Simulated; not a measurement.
Geometry optimisation, DFT PBEsol, scalar-relativistic, plane waves, PAW.

The input (input.yaml):

```yaml
crystal:
  lattice:
    - [9.241886, 0.0, 0.0]
    - [4.620943, 8.003708, 0.0]
    - [0.0, 0.0, 20.43246]
  atoms:
    - { symbol: Rb, position: [0.0, 0.0, 0.0489417] }
    - { symbol: Cl, position: [0.3333333, 0.8333333, 0.1412699] }
    - { symbol: Rb, position: [0.0, 0.5, 0.0489417] }
    - { symbol: Cl, position: [0.3333333, 0.3333333, 0.1412699] }
    - { symbol: Rb, position: [0.5, 0.0, 0.0489417] }
    - { symbol: Cl, position: [0.8333333, 0.8333333, 0.1412699] }
    - { symbol: Rb, position: [0.5, 0.5, 0.0489417] }
    - { symbol: Cl, position: [0.8333333, 0.3333333, 0.1412699] }
    - { symbol: Rb, position: [0.6666667, 0.6666667, 0.2335981] }
    - { symbol: Cl, position: [1.0, 0.5, 0.3259263] }
    - { symbol: Rb, position: [0.6666667, 0.1666667, 0.2335981] }
    - { symbol: Cl, position: [1.0, 0.0, 0.3259263] }
    - { symbol: Rb, position: [0.1666667, 0.6666667, 0.2335981] }
    - { symbol: Cl, position: [0.5, 0.5, 0.3259263] }
    - { symbol: Rb, position: [0.1666667, 0.1666667, 0.2335981] }
    - { symbol: Cl, position: [0.5, 1.0, 0.3259263] }
    - { symbol: Rb, position: [0.3333333, 0.3333333, 0.4182545] }
    - { symbol: Cl, position: [0.6666667, 0.1666667, 0.5105827] }
    - { symbol: Rb, position: [0.3333333, 0.8333333, 0.4182545] }
    - { symbol: Cl, position: [0.6666667, 0.6666667, 0.5105827] }
    - { symbol: Rb, position: [0.8333333, 0.3333333, 0.4182545] }
    - { symbol: Cl, position: [0.1666667, 0.1666667, 0.5105827] }
    - { symbol: Rb, position: [0.8333333, 0.8333333, 0.4182545] }
    - { symbol: Cl, position: [0.1666667, 0.6666667, 0.5105827] }
    - { symbol: F, position: [0.6459706, 0.6844466, 0.6216804] }
    - { symbol: H, position: [0.7512953, 0.6435734, 0.6412571] }
basis:
  ecutwfc: 420.0
kpoints:
  mp_grid: { grid: [2, 2, 1] }
hamiltonian:
  xc: pbesol
scf:
  occupations: { method: fermi_dirac, width: 0.05 }
  lower_state_search: "off"
relax:
  f_tol: 0.08
  max_steps: 25
  adjacent_minimum: "off"
  constraints: [{ sites: [0, 2, 4, 6] }]
```

Launched with:

```bash
$ dft run input.yaml --threads 4 --pin off --max-ram 10240MiB --backend cpu --events-out ev --progress --plain --runs-dir out
```

**Question.** Where does it end, and by what steps?

**Answer.** It did not converge within its limit. The force dipped under the threshold on the way, but the program's further checks kept it going. Limits of this set-up: coarse k mesh, slab without dipole correction, no dispersion correction for a molecule that may bind weakly. After 24 steps the energy has fallen by 4.976 eV; Rb19 moved furthest, 2.53 Å. Parted: Rb1–Rb15 (4.62 → 6.29 Å), Cl2–Rb15 (3.27 → 5.09 Å), Rb3–Rb15 (4.62 → 7.06 Å), Cl4–Rb15 (3.27 → 5.98 Å), Rb5–Rb15 (4.62 → 6.57 Å), Cl8–Rb15 (3.27 → 5.67 Å). Joined: Cl14–Rb15 (5.66 → 3.85 Å), Rb15–Cl22 (5.66 → 3.07 Å), Cl18–Rb19 (5.66 → 3.24 Å), Rb21–Cl24 (5.66 → 3.20 Å), Cl22–Rb23 (5.66 → 3.56 Å).

```tsv
step	energy less start (eV)	largest force component (eV/Å)	accepted
0	0.0000	2.051	yes
1	-1.3121	1.366	yes
2	-2.1172	2.698	yes
3	-2.4846	2.933	yes
4	-2.8086	0.865	yes
5	-2.9302	1.597	yes
6	-3.0943	0.374	yes
7	-3.1777	0.596	yes
8	-3.2545	0.333	yes
9	-3.2737	0.158	yes
10	-3.3037	0.093	yes
11	-3.3360	0.053	yes
12	-3.3907	0.071	yes
13	-3.4793	0.140	yes
14	-3.5984	0.167	yes
15	-3.7476	0.228	yes
16	-3.9158	0.288	yes
17	-4.1061	0.278	yes
18	-4.2229	0.125	yes
19	-4.3499	0.139	yes
20	-4.4733	0.122	yes
21	-4.5992	0.154	yes
22	-4.7144	0.146	yes
23	-4.8433	0.092	yes
24	-4.9757	0.107	yes
```

```xyz
26
Lattice="9.2419 0.0000 0.0000 4.6209 8.0037 0.0000 0.0000 0.0000 20.4325" Properties=species:S:1:pos:R:3
Rb 0.000 0.000 1.000
Cl 6.929 6.651 2.179
Rb 2.310 4.002 1.000
Cl 4.645 2.688 2.238
Rb 4.621 0.000 1.000
Cl 11.549 6.649 2.267
Rb 6.931 4.002 1.000
Cl 9.222 2.685 2.229
Rb 9.546 5.450 5.322
Cl 11.428 3.378 6.482
Rb 7.047 1.816 4.816
Cl 8.370 -0.442 6.141
Rb 4.224 4.967 4.866
Cl 6.831 4.514 6.291
Rb 1.919 0.285 6.984
Cl 9.506 8.308 6.242
Rb 4.854 2.766 8.411
Cl 7.432 2.440 10.173
Rb 6.770 5.552 10.806
Cl 9.615 5.681 12.103
Rb 10.502 3.103 10.430
Cl 3.023 0.481 9.843
Rb 11.049 7.460 9.740
Cl 3.762 5.073 10.140
F 9.528 5.301 14.920
H 9.569 5.430 13.933
```

Run time: 2.3 min on 4 threads of Intel(R) Xeon(R) 6975P-C (Granite Rapids) (shared host), peak memory 3.6 GiB.
